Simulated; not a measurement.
# SnO₂: a line through an energy map, part 4 of 4

Aim: follow the energy of SnO₂ (Fd-3m, No. 227; 12 atoms in the cell) along one coordinate, shift of Sn1 along [0 0 1], with the other held at shift of Sn1 along [1 0 0] = −0.880 Å.

DFT LDA, scalar-relativistic, plane waves, PAW.

## Step 9: The run at (−0.880 Å, 0.704 Å)

The input, input.yaml:

```yaml
crystal:
  lattice:
    - [0.0, 4.4289551266, 4.4289551266]
    - [4.4289551266, 0.0, 4.4289551266]
    - [4.4289551266, 4.4289551266, 0.0]
  atoms:
    - { symbol: Sn, position: [0.3038232162, 0.1051307538, 0.4461767838] }
    - { symbol: Sn, position: [0.625, 0.125, 0.125] }
    - { symbol: Sn, position: [0.125, 0.625, 0.125] }
    - { symbol: Sn, position: [0.125, 0.125, 0.125] }
    - { symbol: O, position: [0.8907311159, 0.8907311159, 0.8907311159] }
    - { symbol: O, position: [0.8907311159, 0.3278066522, 0.8907311159] }
    - { symbol: O, position: [0.8907311159, 0.8907311159, 0.3278066522] }
    - { symbol: O, position: [0.3278066522, 0.8907311159, 0.8907311159] }
    - { symbol: O, position: [0.9221933478, 0.3592688841, 0.3592688841] }
    - { symbol: O, position: [0.3592688841, 0.3592688841, 0.9221933478] }
    - { symbol: O, position: [0.3592688841, 0.9221933478, 0.3592688841] }
    - { symbol: O, position: [0.3592688841, 0.3592688841, 0.3592688841] }
basis:
  ecutwfc: 420
kpoints:
  mp_grid: { grid: [6, 6, 6] }
hamiltonian:
  xc: lda
  pseudopotentials: { kind: paw, paw: { folder: soft_1 } }
scf:
  occupations: { method: gaussian, width: 0.05 }
output:
  forces: true
  stress: true
  eigenvalues: true
```

Run with:

```console
dft run input.yaml --threads 4 --pin off --max-ram 8192MiB --backend cpu --events-out ev --progress --plain --runs-dir out
```

Log, cut to the lines that bear on the results:

```text
[...]
SCF converged after 13 iterations
Free energy (F): -27930.360740 eV
[...]
E sigma→0 (E₀):  -27930.360393 eV
Entropy (-TS):   -0.000694 eV (-0.058 meV/atom)
Fermi energy:    7.363281 eV
[...]
--- Forces (eV/Å), atoms counted from 1 ---
  atom   1  Sn    63.23760855    12.73439774    -8.83060803
  atom   2  Sn   -18.27906998     0.29307406    21.06574253
  atom   3  Sn     1.22550517    -4.83869520     1.44745764
[...]
  atom   5  O      0.81645696     0.75747328    -0.95728199
  atom   6  O      1.01655579     0.85912275    -1.01461976
  atom   7  O      0.72226005     0.49613103    -0.84758688
  atom   8  O     -0.35380562     0.32401334     0.13894755
[...]
--- Stress (GPa, compression-positive) ---
       83.780907       5.880237      29.754676
        5.880235       2.986646       3.317920
       29.754669       3.317916      57.574267
  P = ⅓ Tr σ = 48.1139 GPa (481.139 kbar)
--- Band table (eV; the first three rows and the last of 112) ---
[...]
```

Wall time 31 s (4 threads of AMD EPYC 7R43 (Zen 3), shared host); peak memory 1.1 GiB.

On the map this point reads 27.6 eV.

## Step 10: The run at (−0.880 Å, 0.880 Å)

input.yaml: that of step 9 with these lines changed.

```diff
@@ -6,3 +6,3 @@
   atoms:
-    - { symbol: Sn, position: [0.3038232162, 0.1051307538, 0.4461767838] }
+    - { symbol: Sn, position: [0.3236924624, 0.125, 0.4263075376] }
     - { symbol: Sn, position: [0.625, 0.125, 0.125] }
```

Run with:

```console
dft run input.yaml --threads 4 --pin off --max-ram 8192MiB --backend cpu --events-out ev --progress --plain --runs-dir out
```

Log, cut to the lines that bear on the results:

```text
[...]
SCF converged after 12 iterations
Free energy (F): -27926.544009 eV
[...]
E sigma→0 (E₀):  -27926.543658 eV
Entropy (-TS):   -0.000702 eV (-0.059 meV/atom)
Fermi energy:    7.416296 eV
[...]
--- Forces (eV/Å), atoms counted from 1 ---
  atom   1  Sn    36.77434803    12.46674230   -36.77434803
  atom   2  Sn   -26.63973185     0.36125475    26.63973185
  atom   3  Sn     1.49951439    -6.03325564     1.80144705
[...]
  atom   5  O      1.14446617     0.79822220    -1.15197086
  atom   6  O      1.15197086     0.79822220    -1.14446617
  atom   7  O      0.85400499     0.48967278    -0.85400499
  atom   8  O     -0.15813950     0.45481659     0.15813950
[...]
--- Stress (GPa, compression-positive) ---
       79.188566       0.217690      30.091162
        0.217687       3.633379      -0.217687
       30.091162      -0.217690      79.188566
  P = ⅓ Tr σ = 54.0035 GPa (540.035 kbar)
--- Band table (eV; the first three rows and the last of 68) ---
[...]
```

It took 19 s on 4 threads of AMD EPYC 7R43 (Zen 3), shared host; peak memory 0.84 GiB.

Energy on the map's scale: 31.4 eV.

## Step 11: Changed: lower_state_search standard, preconditioner kerker, ecutwfc left out

input.yaml: that of step 10 with these lines changed.

```diff
@@ -18,4 +18,2 @@
     - { symbol: O, position: [0.3592688841, 0.3592688841, 0.3592688841] }
-basis:
-  ecutwfc: 420
 kpoints:
@@ -27,5 +25,7 @@
   occupations: { method: gaussian, width: 0.05 }
+  lower_state_search: standard
+  mixing: { preconditioner: kerker }
 output:
   forces: true
+  eigenvalues: true
   stress: true
-  eigenvalues: true
```

Run with:

```console
dft run input.yaml --threads 4 --pin off --max-ram 8192MiB --backend cpu --events-out ev --progress --plain --runs-dir out
```

Log, cut to the lines that bear on the results:

```text
Warning: <dir> the record states the generating functional pbe (its physics header spells it `PBE`), which answers neither for hamiltonian.xc's functional nor for the lda family's — results may be inconsistent (PPs are generated against a specific XC)
[...]
Warning: RAYON_NUM_THREADS=4 ignored (pool sized by the plan → 4); use --threads N
[...]
Pseudopotentials: kind: paw
Pseudopotential: Sn, paw, valence charge 14, recommended cutoff 420 eV (normal), <dir>
Pseudopotential: O, paw, valence charge 6, recommended cutoff 420 eV (normal), <dir>
Functional definition: SPW92
[...]
  atom   2  Sn   -26.63961308     0.36132750    26.63961308
  atom   3  Sn     1.49956235    -6.03331197     1.80147575
  atom   4  Sn    -1.80147575    -6.03331197    -1.49956235
  atom   5  O      1.14446118     0.79824951    -1.15195368
  atom   6  O      1.15195368     0.79824951    -1.14446118
  atom   7  O      0.85397118     0.48967784    -0.85397118
  atom   8  O     -0.15807328     0.45478572     0.15807328
[...]
--- Stress (GPa, compression-positive) ---
       79.188466       0.217687      30.091154
        0.217684       3.633522      -0.217684
       30.091154      -0.217687      79.188466
  P = ⅓ Tr σ = 54.0035 GPa (540.035 kbar)
--- Band table (eV; the first three rows and the last of 68) ---
[...]
```

It took 34 s on 4 threads of AMD EPYC 7R43 (Zen 3), shared host; peak memory 0.8 GiB.

| run | ending | energy change | pressure (GPa) | gap (eV) | force (eV/Å) | cycles | time |
| --- | --- | --- | --- | --- | --- | --- | --- |
| step 10 | converged | 0 | 54.0 | 0.00 | 53.48 | 12 | 19 s |
| variant | converged | 0.0 meV/atom | 54.0 | 0.00 | 53.48 | 17 | 34 s |

The changed input (search for lower states and mixing) leaves the energy the same to the digits printed. Cost: 17 SCF cycles against 12, 34 s against 19 s.

## Step 12: What came out

The summary covers parts 1 to 4.

```
shift of Sn1 along [0 0 1] (Å)  step  energy (eV)  slope (eV per Å)  pressure (GPa)  band gap on the k-mesh (eV)  largest force on an atom (eV/Å)
                        −0.880     3         10.6              −4.8            17.0                        0.000                               17
                        −0.704     5         11.1              10.3            17.8                        0.000                               31
                        −0.528     6         14.0              21.3            21.8                        0.082                               52
                        −0.352     7         18.4              27.2            28.3                        0.155                               78
                         0.528     8         27.5              −5.5            46.4                        0.000                               91
                         0.704     9         27.6               8.8            48.1                        0.000                               65
                         0.880    10         31.4              36.8            54.0                        0.000                               53
```

Energies count from the relaxed crystal. Slopes come from the forces (and the stress, where the cell changes), not from differences of energies.

```csv
run,outcome
"step 4, run with ecutwfc 300 eV, xc_grid 1 (against step 3)",+255.1 meV/atom; the pressure goes from 17.0 to 16.3 GPa; the largest force goes from 17.47 to 17.53 eV/Å
"step 11, run with lower_state_search standard, preconditioner kerker, ecutwfc left out (against step 10)",0.0 meV/atom
```

What this shows: The lowest point computed is at the end of the line, −0.880 Å, but the slope there points inward, so the minimum lies between it and the next point. The highest point computed, at 0.880 Å, lies 20.8 eV above the lowest. The gap on the mesh reads zero on part of the line; semilocal functionals close small gaps early. This is one cut through a surface in two coordinates; the map's lowest point lies off it. With the other coordinates free, the energies away from the reference would be the same or lower. The host is rigid and the atom is kept to this plane, so wells and barriers of the map are not those of diffusion. The gap on the mesh closes on part of the grid. Where forces pass 15 eV/Å atoms stand far too close, the PAW spheres overlap strongly and those numbers are rough.
